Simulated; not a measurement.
# SiGeH6 (singlet): wB97M-V, B2PLYP, RKS PBE0 over a scan of the distance Ge1–H5 along a hydrogen transfer, cc-pVDZ

How well do these functionals follow the top wave-function level for SiGeH6 (singlet) over a scan of the distance Ge1–H5 along a hydrogen transfer?

Program: an electronic-structure code, Gaussian basis. Level of theory: cc-pVDZ, all electrons in the functionals, frozen cores in the correlation of double hybrids and RPA. These are calculated values, not measurements.

Plan: wB97M-V, B2PLYP, RKS PBE0, at 1.427 Å; 1.534 Å; 1.589 Å; 1.644 Å; 1.698 Å; 1.753 Å; 1.808 Å; 1.862 Å; 1.917 Å.

6 further runs of the same task are left out: 6 that didn't finish.

**1. The geometry**

The geometry derives from fragments relaxed apart (PBE0/def2-TZVP) and kept rigid, so it is no stationary point. A hydrogen atom is moved between rigid fragments. No spin-orbit coupling is included. The filled d shell of Ge may be among the frozen orbitals whatever the setting's name suggests; the logs give the count.

8 atoms, charge 0, spin multiplicity 1.

Atoms are counted from 1 here; the program's logs count them from 0.

Bond lengths: Ge1–H2 1.534 Å, Ge1–H3 1.534 Å, Ge1–H4 1.534 Å, Ge1–H5 1.534 Å, Si6–H7 1.526 Å, Si6–H8 1.526 Å. Angles: H2–Ge1–H3 109.5°, H2–Ge1–H4 109.5°, H2–Ge1–H5 109.5°, H3–Ge1–H4 109.5°, H3–Ge1–H5 109.5°, H4–Ge1–H5 109.5°, H7–Si6–H8 91.2°.

No dispersion term is added; wB97M-V holds VV10 nonlocal correlation.

The geometry shown and the zero of energy belong to the point 1.534 Å. The yardstick, UCCSD(T), and other wave-function levels (R restricted, U unrestricted, valence and pair active spaces) come from earlier runs.

**2. wB97M-V, 1.427 Å**

File in.yaml:

```yaml
crystal:
  periodic: [false, false, false]
  atoms:
    - {symbol: Ge, position_ang: [-0.956947, 0.016507, 0.000000]}
    - {symbol: H, position_ang: [-1.468397, 1.463106, 0.000001]}
    - {symbol: H, position_ang: [-1.468396, -0.706793, 1.252791]}
    - {symbol: H, position_ang: [-1.468397, -0.706793, -1.252792]}
    - {symbol: H, position_ang: [0.470053, 0.016507, 0.000000]}
    - {symbol: Si, position_ang: [2.400053, 0.016507, 0.000000]}
    - {symbol: H, position_ang: [3.012234, -0.857778, 1.090012]}
    - {symbol: H, position_ang: [3.012233, -0.857777, -1.090013]}
basis:
  gaussian: {orbitals: cc-pVDZ}
magnetization: {spin_polarized: true, initial_magnetization: 0}
hamiltonian: {xc: {name: wB97M-V}}
output: {orbitals: {seedname: orbitals}}
```

Started as:

```sh
dft run in.yaml --threads 1 --pin off --events-out ev --progress --plain --max-ram 2393MiB
```

Standard output, shortened:

```text
Functional definition: wB97M-V
  name "wB97M-V"
  cite "Mardirossian & Head-Gordon, J. Chem. Phys. 144, 214110 (2016) doi:10.1063/1.4952647"
  cite "Becke, J. Chem. Phys. 107, 8554 (1997) doi:10.1063/1.475007"
  cite "Vydrov & Van Voorhis, J. Chem. Phys. 133, 244103 (2010) doi:10.1063/1.3521275"
  # Of w^i u^j: cxij and so on, Table III.
[...]
  gx(w, u) = 1 - cx + cx01*u + cx10*w
  gss(w, u) = css00 + css04*u^4 + css10*w + css20*w^2 + css43*w^4*u^3
  gos(w, u) = cos00 + cos10*w + (cos20 + cos21*u)*w^2 + (cos60 + cos61*u)*w^6
[...]
      + integral(e_c_pw_mod_opposite_spin*gos(b97_w_opposite, b97_u_opposite)) + vv10(b, c)
768 factors; integrals over basis functions are off by at most 1.3e-3 eV
263 factors; integrals over basis functions are off by at most 8.8e-6 eV
[...]
mean field -64484.92290371 eV, -2369.7772072608 hartree, gradient 1.8e-5 eV, S^2 0.000000; 1 other end points of the search recorded, 0 dependent functions left out
reference -64484.92294874 eV, -2369.7772089156 hartree; 26, 26 occupied and 49, 49 virtual orbitals, 768 factors
Total energy: -64484.92294874 eV, -2369.7772089156 hartree
```

Run time: 19 s. Hardware: 1 thread of AMD EPYC 7R43, shared host; peak memory 0.36 GiB.

From the report: ⟨S²⟩ of the determinant 0.000 (pure singlet: 0.00).

**3. wB97M-V, 1.534 Å**

File in.yaml:

```yaml
crystal:
  periodic: [false, false, false]
  atoms:
    - {symbol: Ge, position_ang: [-0.957960, 0.016507, 0.000000]}
    - {symbol: H, position_ang: [-1.469410, 1.463106, 0.000001]}
    - {symbol: H, position_ang: [-1.469410, -0.706793, 1.252791]}
    - {symbol: H, position_ang: [-1.469410, -0.706793, -1.252792]}
    - {symbol: H, position_ang: [0.576390, 0.016507, 0.000000]}
    - {symbol: Si, position_ang: [2.399040, 0.016507, 0.000000]}
    - {symbol: H, position_ang: [3.011220, -0.857778, 1.090012]}
    - {symbol: H, position_ang: [3.011220, -0.857777, -1.090013]}
basis:
  gaussian: {orbitals: cc-pVDZ}
magnetization: {spin_polarized: true, initial_magnetization: 0}
hamiltonian: {xc: {name: wB97M-V}}
output: {forces: true, orbitals: {seedname: orbitals}}
```

Same command.

Standard output, shortened:

```text
Functional definition: wB97M-V
  name "wB97M-V"
  cite "Mardirossian & Head-Gordon, J. Chem. Phys. 144, 214110 (2016) doi:10.1063/1.4952647"
  cite "Becke, J. Chem. Phys. 107, 8554 (1997) doi:10.1063/1.475007"
  cite "Vydrov & Van Voorhis, J. Chem. Phys. 133, 244103 (2010) doi:10.1063/1.3521275"
  # Of w^i u^j: cxij and so on, Table III.
[...]
  gx(w, u) = 1 - cx + cx01*u + cx10*w
[...]
Atom 4 at     0.576390     0.016507     0.000000 Å, force     0.131597    -0.167603     0.000000 eV/Å
Atom 5 at     2.399040     0.016507     0.000000 Å, force     1.893214     1.234888    -0.000000 eV/Å
Atom 6 at     3.011220    -0.857778     1.090012 Å, force    -0.490805    -0.345898     0.178202 eV/Å
Atom 7 at     3.011220    -0.857777    -1.090013 Å, force    -0.490805    -0.345898    -0.178202 eV/Å
Dipole moment:    -0.407491    -0.030894     0.000000 e Å
```

Run time: 16 s. Hardware: 1 thread of AMD EPYC 7R43, shared host; peak memory 0.36 GiB.

From the report: ⟨S²⟩ of the determinant 0.000 (pure singlet: 0.00).

**4. wB97M-V, 1.589 Å**

File in.yaml:

```yaml
crystal:
  periodic: [false, false, false]
  atoms:
    - {symbol: Ge, position_ang: [-0.958476, 0.016507, 0.000000]}
    - {symbol: H, position_ang: [-1.469926, 1.463106, 0.000001]}
    - {symbol: H, position_ang: [-1.469926, -0.706793, 1.252791]}
    - {symbol: H, position_ang: [-1.469926, -0.706793, -1.252792]}
    - {symbol: H, position_ang: [0.630524, 0.016507, 0.000000]}
    - {symbol: Si, position_ang: [2.398524, 0.016507, 0.000000]}
    - {symbol: H, position_ang: [3.010704, -0.857778, 1.090012]}
    - {symbol: H, position_ang: [3.010704, -0.857777, -1.090013]}
basis:
  gaussian: {orbitals: cc-pVDZ}
magnetization: {spin_polarized: true, initial_magnetization: 0}
hamiltonian: {xc: {name: wB97M-V}}
output: {forces: true, orbitals: {seedname: orbitals}}
```

The command is unchanged.

Standard output, shortened:

```text
Functional definition: wB97M-V
  name "wB97M-V"
  cite "Mardirossian & Head-Gordon, J. Chem. Phys. 144, 214110 (2016) doi:10.1063/1.4952647"
  cite "Becke, J. Chem. Phys. 107, 8554 (1997) doi:10.1063/1.475007"
  cite "Vydrov & Van Voorhis, J. Chem. Phys. 133, 244103 (2010) doi:10.1063/1.3521275"
  # Of w^i u^j: cxij and so on, Table III.
[...]
  gx(w, u) = 1 - cx + cx01*u + cx10*w
[...]
Atom 4 at     0.630524     0.016507     0.000000 Å, force    -0.655000    -0.126944     0.000000 eV/Å
Atom 5 at     2.398524     0.016507     0.000000 Å, force     2.031138     1.201231    -0.000000 eV/Å
Atom 6 at     3.010704    -0.857778     1.090012 Å, force    -0.521725    -0.328285     0.182323 eV/Å
Atom 7 at     3.010704    -0.857777    -1.090013 Å, force    -0.521725    -0.328285    -0.182323 eV/Å
Dipole moment:    -0.443758    -0.026181     0.000000 e Å
```

It took 19 s on 1 thread of AMD EPYC 7R43, shared host; peak memory 0.36 GiB.

From the report: ⟨S²⟩ of the determinant 0.000 (pure singlet: 0.00).

From 1.534 Å: +1.5 kJ/mol.

**5. wB97M-V, 1.644 Å**

File in.yaml:

```yaml
crystal:
  periodic: [false, false, false]
  atoms:
    - {symbol: Ge, position_ang: [-0.958995, 0.016507, 0.000000]}
    - {symbol: H, position_ang: [-1.470445, 1.463106, 0.000001]}
    - {symbol: H, position_ang: [-1.470445, -0.706793, 1.252791]}
    - {symbol: H, position_ang: [-1.470445, -0.706793, -1.252792]}
    - {symbol: H, position_ang: [0.685005, 0.016507, 0.000000]}
    - {symbol: Si, position_ang: [2.398005, 0.016507, 0.000000]}
    - {symbol: H, position_ang: [3.010185, -0.857778, 1.090012]}
    - {symbol: H, position_ang: [3.010185, -0.857777, -1.090013]}
basis:
  gaussian: {orbitals: cc-pVDZ}
magnetization: {spin_polarized: true, initial_magnetization: 0}
hamiltonian: {xc: {name: wB97M-V}}
output: {forces: true, orbitals: {seedname: orbitals}}
```

The command is unchanged.

Standard output, shortened:

```text
Functional definition: wB97M-V
  name "wB97M-V"
  cite "Mardirossian & Head-Gordon, J. Chem. Phys. 144, 214110 (2016) doi:10.1063/1.4952647"
  cite "Becke, J. Chem. Phys. 107, 8554 (1997) doi:10.1063/1.475007"
  cite "Vydrov & Van Voorhis, J. Chem. Phys. 133, 244103 (2010) doi:10.1063/1.3521275"
  # Of w^i u^j: cxij and so on, Table III.
[...]
  gx(w, u) = 1 - cx + cx01*u + cx10*w
[...]
Atom 4 at     0.685005     0.016507     0.000000 Å, force    -1.299293    -0.070086     0.000000 eV/Å
Atom 5 at     2.398005     0.016507     0.000000 Å, force     2.204465     1.137309    -0.000000 eV/Å
Atom 6 at     3.010185    -0.857778     1.090012 Å, force    -0.547864    -0.302637     0.185593 eV/Å
Atom 7 at     3.010185    -0.857777    -1.090013 Å, force    -0.547864    -0.302637    -0.185593 eV/Å
Dipole moment:    -0.475708    -0.019412     0.000000 e Å
```

Run time: 20 s. Hardware: 1 thread of AMD EPYC 7R43, shared host; peak memory 0.36 GiB.

From the report: ⟨S²⟩ of the determinant 0.000 (pure singlet: 0.00).

From 1.534 Å: +6.7 kJ/mol.

**6. wB97M-V, 1.698 Å**

File in.yaml:

```yaml
crystal:
  periodic: [false, false, false]
  atoms:
    - {symbol: Ge, position_ang: [-0.959505, 0.016507, 0.000000]}
    - {symbol: H, position_ang: [-1.470955, 1.463106, 0.000001]}
    - {symbol: H, position_ang: [-1.470955, -0.706793, 1.252791]}
    - {symbol: H, position_ang: [-1.470955, -0.706793, -1.252792]}
    - {symbol: H, position_ang: [0.738495, 0.016507, 0.000000]}
    - {symbol: Si, position_ang: [2.397495, 0.016507, 0.000000]}
    - {symbol: H, position_ang: [3.009675, -0.857778, 1.090012]}
    - {symbol: H, position_ang: [3.009675, -0.857777, -1.090013]}
basis:
  gaussian: {orbitals: cc-pVDZ}
magnetization: {spin_polarized: true, initial_magnetization: 0}
hamiltonian: {xc: {name: wB97M-V}}
output: {forces: true, orbitals: {seedname: orbitals}}
```

Launched as before.

Standard output, shortened:

```text
Functional definition: wB97M-V
  name "wB97M-V"
  cite "Mardirossian & Head-Gordon, J. Chem. Phys. 144, 214110 (2016) doi:10.1063/1.4952647"
  cite "Becke, J. Chem. Phys. 107, 8554 (1997) doi:10.1063/1.475007"
  cite "Vydrov & Van Voorhis, J. Chem. Phys. 133, 244103 (2010) doi:10.1063/1.3521275"
  # Of w^i u^j: cxij and so on, Table III.
[...]
  gx(w, u) = 1 - cx + cx01*u + cx10*w
[...]
Atom 4 at     0.738495     0.016507     0.000000 Å, force    -1.843692     0.002809     0.000000 eV/Å
Atom 5 at     2.397495     0.016507     0.000000 Å, force     2.427607     1.042997    -0.000000 eV/Å
Atom 6 at     3.009675    -0.857778     1.090012 Å, force    -0.567719    -0.269691     0.187991 eV/Å
Atom 7 at     3.009675    -0.857777    -1.090013 Å, force    -0.567719    -0.269691    -0.187991 eV/Å
Dipole moment:    -0.501247    -0.010659     0.000000 e Å
```

Run time: 21 s. Hardware: 1 thread of AMD EPYC 7R43, shared host; peak memory 0.36 GiB.

From the report: ⟨S²⟩ of the determinant 0.000 (pure singlet: 0.00).

From 1.534 Å: +14.9 kJ/mol.

**7. wB97M-V, 1.753 Å**

File in.yaml:

```yaml
crystal:
  periodic: [false, false, false]
  atoms:
    - {symbol: Ge, position_ang: [-0.960024, 0.016507, 0.000000]}
    - {symbol: H, position_ang: [-1.471474, 1.463106, 0.000001]}
    - {symbol: H, position_ang: [-1.471474, -0.706793, 1.252791]}
    - {symbol: H, position_ang: [-1.471474, -0.706793, -1.252792]}
    - {symbol: H, position_ang: [0.792976, 0.016507, 0.000000]}
    - {symbol: Si, position_ang: [2.396976, 0.016507, 0.000000]}
    - {symbol: H, position_ang: [3.009156, -0.857778, 1.090012]}
    - {symbol: H, position_ang: [3.009156, -0.857777, -1.090013]}
basis:
  gaussian: {orbitals: cc-pVDZ}
magnetization: {spin_polarized: true, initial_magnetization: 0}
hamiltonian: {xc: {name: wB97M-V}}
output: {forces: true, orbitals: {seedname: orbitals}}
```

Launched as before.

Standard output, shortened:

```text
Functional definition: wB97M-V
  name "wB97M-V"
  cite "Mardirossian & Head-Gordon, J. Chem. Phys. 144, 214110 (2016) doi:10.1063/1.4952647"
  cite "Becke, J. Chem. Phys. 107, 8554 (1997) doi:10.1063/1.475007"
  cite "Vydrov & Van Voorhis, J. Chem. Phys. 133, 244103 (2010) doi:10.1063/1.3521275"
  # Of w^i u^j: cxij and so on, Table III.
[...]
  gx(w, u) = 1 - cx + cx01*u + cx10*w
[...]
Atom 4 at     0.792976     0.016507     0.000000 Å, force    -2.366147     0.095091     0.000000 eV/Å
Atom 5 at     2.396976     0.016507     0.000000 Å, force     2.735428     0.914100    -0.000000 eV/Å
Atom 6 at     3.009156    -0.857778     1.090012 Å, force    -0.581454    -0.228636     0.189769 eV/Å
Atom 7 at     3.009156    -0.857777    -1.090013 Å, force    -0.581454    -0.228636    -0.189769 eV/Å
Dipole moment:    -0.520156     0.000402     0.000000 e Å
```

Run time: 25 s. Hardware: 1 thread of AMD EPYC 7R43, shared host; peak memory 0.36 GiB.

From the report: ⟨S²⟩ of the determinant 0.000 (pure singlet: 0.00).

From 1.534 Å: +26.1 kJ/mol.

**8. wB97M-V, 1.808 Å**

File in.yaml:

```yaml
crystal:
  periodic: [false, false, false]
  atoms:
    - {symbol: Ge, position_ang: [-0.960543, 0.016507, 0.000000]}
    - {symbol: H, position_ang: [-1.471993, 1.463106, 0.000001]}
    - {symbol: H, position_ang: [-1.471993, -0.706793, 1.252791]}
    - {symbol: H, position_ang: [-1.471993, -0.706793, -1.252792]}
    - {symbol: H, position_ang: [0.847457, 0.016507, 0.000000]}
    - {symbol: Si, position_ang: [2.396457, 0.016507, 0.000000]}
    - {symbol: H, position_ang: [3.008637, -0.857778, 1.090012]}
    - {symbol: H, position_ang: [3.008637, -0.857777, -1.090013]}
basis:
  gaussian: {orbitals: cc-pVDZ}
magnetization: {spin_polarized: true, initial_magnetization: 0}
hamiltonian: {xc: {name: wB97M-V}}
output: {orbitals: {seedname: orbitals}}
```

Same command.

Standard output, shortened:

```text
Functional definition: wB97M-V
  name "wB97M-V"
  cite "Mardirossian & Head-Gordon, J. Chem. Phys. 144, 214110 (2016) doi:10.1063/1.4952647"
  cite "Becke, J. Chem. Phys. 107, 8554 (1997) doi:10.1063/1.475007"
  cite "Vydrov & Van Voorhis, J. Chem. Phys. 133, 244103 (2010) doi:10.1063/1.3521275"
  # Of w^i u^j: cxij and so on, Table III.
[...]
  gx(w, u) = 1 - cx + cx01*u + cx10*w
[...]
767 factors; integrals over basis functions are off by at most 1.2e-3 eV
262 factors; integrals over basis functions are off by at most 9.7e-6 eV
[...]
mean field -64484.63054380 eV, -2369.7664632323 hartree, gradient 8.8e-6 eV, S^2 0.000000; 1 other end points of the search recorded, 0 dependent functions left out
reference -64484.63058890 eV, -2369.7664648896 hartree; 26, 26 occupied and 49, 49 virtual orbitals, 767 factors
Total energy: -64484.63058890 eV, -2369.7664648896 hartree
```

Wall time 23 s (1 thread of AMD EPYC 7R43, shared host); peak memory 0.37 GiB.

From the report: ⟨S²⟩ of the determinant 0.000 (pure singlet: 0.00).

From 1.534 Å: +40.1 kJ/mol.

**9. wB97M-V, 1.862 Å**

File in.yaml:

```yaml
crystal:
  periodic: [false, false, false]
  atoms:
    - {symbol: Ge, position_ang: [-0.961053, 0.016507, 0.000000]}
    - {symbol: H, position_ang: [-1.472503, 1.463106, 0.000001]}
    - {symbol: H, position_ang: [-1.472503, -0.706793, 1.252791]}
    - {symbol: H, position_ang: [-1.472503, -0.706793, -1.252792]}
    - {symbol: H, position_ang: [0.900947, 0.016507, 0.000000]}
    - {symbol: Si, position_ang: [2.395947, 0.016507, 0.000000]}
    - {symbol: H, position_ang: [3.008127, -0.857778, 1.090012]}
    - {symbol: H, position_ang: [3.008127, -0.857777, -1.090013]}
basis:
  gaussian: {orbitals: cc-pVDZ}
magnetization: {spin_polarized: true, initial_magnetization: 0}
hamiltonian: {xc: {name: wB97M-V}}
output: {orbitals: {seedname: orbitals}}
```

Launched as before.

Standard output, shortened:

```text
Functional definition: wB97M-V
  name "wB97M-V"
  cite "Mardirossian & Head-Gordon, J. Chem. Phys. 144, 214110 (2016) doi:10.1063/1.4952647"
  cite "Becke, J. Chem. Phys. 107, 8554 (1997) doi:10.1063/1.475007"
  cite "Vydrov & Van Voorhis, J. Chem. Phys. 133, 244103 (2010) doi:10.1063/1.3521275"
  # Of w^i u^j: cxij and so on, Table III.
[...]
  gx(w, u) = 1 - cx + cx01*u + cx10*w
[...]
766 factors; integrals over basis functions are off by at most 1.2e-3 eV
262 factors; integrals over basis functions are off by at most 9.9e-6 eV
[...]
mean field -64484.46357082 eV, -2369.7603270884 hartree, gradient 1.9e-5 eV, S^2 0.163727; 3 other end points of the search recorded, 0 dependent functions left out
reference -64484.46361588 eV, -2369.7603287442 hartree; 26, 26 occupied and 49, 49 virtual orbitals, 766 factors
Total energy: -64484.46361588 eV, -2369.7603287442 hartree
```

Wall time 39 s (1 thread of AMD EPYC 7R43, shared host); peak memory 0.37 GiB.

From the report: ⟨S²⟩ of the determinant 0.164 (pure singlet: 0.00).

From 1.534 Å: +56.2 kJ/mol.

**10. wB97M-V, 1.917 Å**

File in.yaml:

```yaml
crystal:
  periodic: [false, false, false]
  atoms:
    - {symbol: Ge, position_ang: [-0.961572, 0.016507, 0.000000]}
    - {symbol: H, position_ang: [-1.473022, 1.463106, 0.000001]}
    - {symbol: H, position_ang: [-1.473022, -0.706793, 1.252791]}
    - {symbol: H, position_ang: [-1.473022, -0.706793, -1.252792]}
    - {symbol: H, position_ang: [0.955428, 0.016507, 0.000000]}
    - {symbol: Si, position_ang: [2.395428, 0.016507, 0.000000]}
    - {symbol: H, position_ang: [3.007608, -0.857778, 1.090012]}
    - {symbol: H, position_ang: [3.007608, -0.857777, -1.090013]}
basis:
  gaussian: {orbitals: cc-pVDZ}
magnetization: {spin_polarized: true, initial_magnetization: 0}
hamiltonian: {xc: {name: wB97M-V}}
output: {forces: true, orbitals: {seedname: orbitals}}
```

Same command.

Standard output:

```text
Functional definition: wB97M-V
  name "wB97M-V"
  cite "Mardirossian & Head-Gordon, J. Chem. Phys. 144, 214110 (2016) doi:10.1063/1.4952647"
  cite "Becke, J. Chem. Phys. 107, 8554 (1997) doi:10.1063/1.475007"
  cite "Vydrov & Van Voorhis, J. Chem. Phys. 133, 244103 (2010) doi:10.1063/1.3521275"
  # Of w^i u^j: cxij and so on, Table III.
  parameter omega = 0.3/bohr
  parameter cx = 0.15
  parameter cx01 = 1.007
  parameter cx10 = 0.259
  parameter css00 = 0.443
  parameter css04 = -1.437
  parameter css10 = -4.535
  parameter css20 = -3.390
  parameter css43 = 4.278
  parameter cos00 = 1.000
  parameter cos10 = 1.358
  parameter cos20 = 2.924
  parameter cos21 = -8.812
  parameter cos60 = -1.390
  parameter cos61 = 9.142
  parameter b = 6.0
  parameter c = 0.01
  gx(w, u) = 1 - cx + cx01*u + cx10*w
  gss(w, u) = css00 + css04*u^4 + css10*w + css20*w^2 + css43*w^4*u^3
  gos(w, u) = cos00 + cos10*w + (cos20 + cos21*u)*w^2 + (cos60 + cos61*u)*w^6
  exchange = spin_sum(e_x_unif_sr(omega)*gx(b97_w, b97_u_x)) + cx*exact_x_sr(omega) + exact_x_lr(omega)
  correlation = spin_sum(e_c_pw_mod_same_spin*gss(b97_w, b97_u_same))
      + integral(e_c_pw_mod_opposite_spin*gos(b97_w_opposite, b97_u_opposite)) + vv10(b, c)
766 factors; integrals over basis functions are off by at most 1.3e-3 eV
262 factors; integrals over basis functions are off by at most 9.3e-6 eV
mean field evaluation 1: about -64483.6047 eV, gradient 8.1e0 eV
mean field evaluation 2: about -64484.0027 eV, gradient 5.2e0 eV
mean field evaluation 4: about -64484.1993 eV, gradient 7.6e-1 eV
mean field evaluation 8: about -64484.2397 eV, gradient 4.9e-2 eV
mean field evaluation 16: about -64484.2398 eV, gradient 1.4e-4 eV
mean field evaluation 32: about -64484.2851 eV, gradient 1.9e-5 eV
mean field -64484.28508899 eV, -2369.7537680021 hartree, gradient 1.9e-5 eV, S^2 0.373886; 3 other end points of the search recorded, 0 dependent functions left out
the calculation of the forces begins
reference -64484.28513398 eV, -2369.7537696555 hartree; 26, 26 occupied and 49, 49 virtual orbitals, 766 factors
Total energy: -64484.28513398 eV, -2369.7537696555 hartree
Atom 0 at    -0.961572     0.016507     0.000000 Å, force    -0.095482    -0.601562    -0.000000 eV/Å
Atom 1 at    -1.473022     1.463106     0.000001 Å, force     0.288195     0.106856     0.000000 eV/Å
Atom 2 at    -1.473022    -0.706793     1.252791 Å, force     0.048684    -0.017378     0.067974 eV/Å
Atom 3 at    -1.473022    -0.706793    -1.252792 Å, force     0.048684    -0.017378    -0.067974 eV/Å
Atom 4 at     0.955428     0.016507     0.000000 Å, force    -3.396961     0.401034     0.000000 eV/Å
Atom 5 at     2.395428     0.016507     0.000000 Å, force     4.192263    -0.087808     0.000000 eV/Å
Atom 6 at     3.007608    -0.857778     1.090012 Å, force    -0.542692     0.108118     0.212049 eV/Å
Atom 7 at     3.007608    -0.857777    -1.090013 Å, force    -0.542692     0.108118    -0.212049 eV/Å
Dipole moment:    -0.364047     0.061849    -0.000000 e Å
```

Wall time 35 s (1 thread of AMD EPYC 7R43, shared host); peak memory 0.37 GiB.

From the report: ⟨S²⟩ of the determinant 0.374 (pure singlet: 0.00).

From 1.534 Å: +73.4 kJ/mol.

**11. B2PLYP, 1.427 Å**

File in.yaml:

```yaml
crystal:
  periodic: [false, false, false]
  atoms:
    - {symbol: Ge, position_ang: [-0.956947, 0.016507, 0.000000]}
    - {symbol: H, position_ang: [-1.468397, 1.463106, 0.000001]}
    - {symbol: H, position_ang: [-1.468396, -0.706793, 1.252791]}
    - {symbol: H, position_ang: [-1.468397, -0.706793, -1.252792]}
    - {symbol: H, position_ang: [0.470053, 0.016507, 0.000000]}
    - {symbol: Si, position_ang: [2.400053, 0.016507, 0.000000]}
    - {symbol: H, position_ang: [3.012234, -0.857778, 1.090012]}
    - {symbol: H, position_ang: [3.012233, -0.857777, -1.090013]}
basis:
  gaussian: {orbitals: cc-pVDZ}
magnetization: {spin_polarized: true, initial_magnetization: 0}
hamiltonian: {xc: {name: B2PLYP}}
correlation: {electrons: outside_noble_gas}
```

Same command.

Standard output, shortened:

```text
Functional definition: B2PLYP
  name "B2PLYP"
  cite "Grimme, J. Chem. Phys. 124, 034108 (2006) doi:10.1063/1.2148954"
  cite "Becke, Phys. Rev. A 38, 3098 (1988) doi:10.1103/PhysRevA.38.3098"
  cite "Lee, Yang & Parr, Phys. Rev. B 37, 785 (1988) doi:10.1103/PhysRevB.37.785"
[...]
768 factors; integrals over basis functions are off by at most 1.3e-3 eV
[...]
mean field -64472.19482206 eV, -2369.3094588874 hartree, gradient 3.1e-6 eV, S^2 0.000000; 2 other end points of the search recorded, 0 dependent functions left out
19 core orbitals not correlated: weight in the atoms' cores, before any rotation towards them, 0.998 or more for the frozen orbitals, at most 0.001 for the correlated occupied ones
reference -64472.19499773 eV, -2369.3094653431 hartree; 7, 7 occupied and 49, 49 virtual orbitals, 768 factors
second order -7.17386293 eV of doubles, -0.00000000 eV of singles
Total energy: -64474.13194072 eV, -2369.3806466851 hartree
```

It took 6.5 s on 1 thread of AMD EPYC 7R43, shared host.

From the report: ⟨S²⟩ of the determinant 0.000 (pure singlet: 0.00).

(Continued in part 2 of 3.)
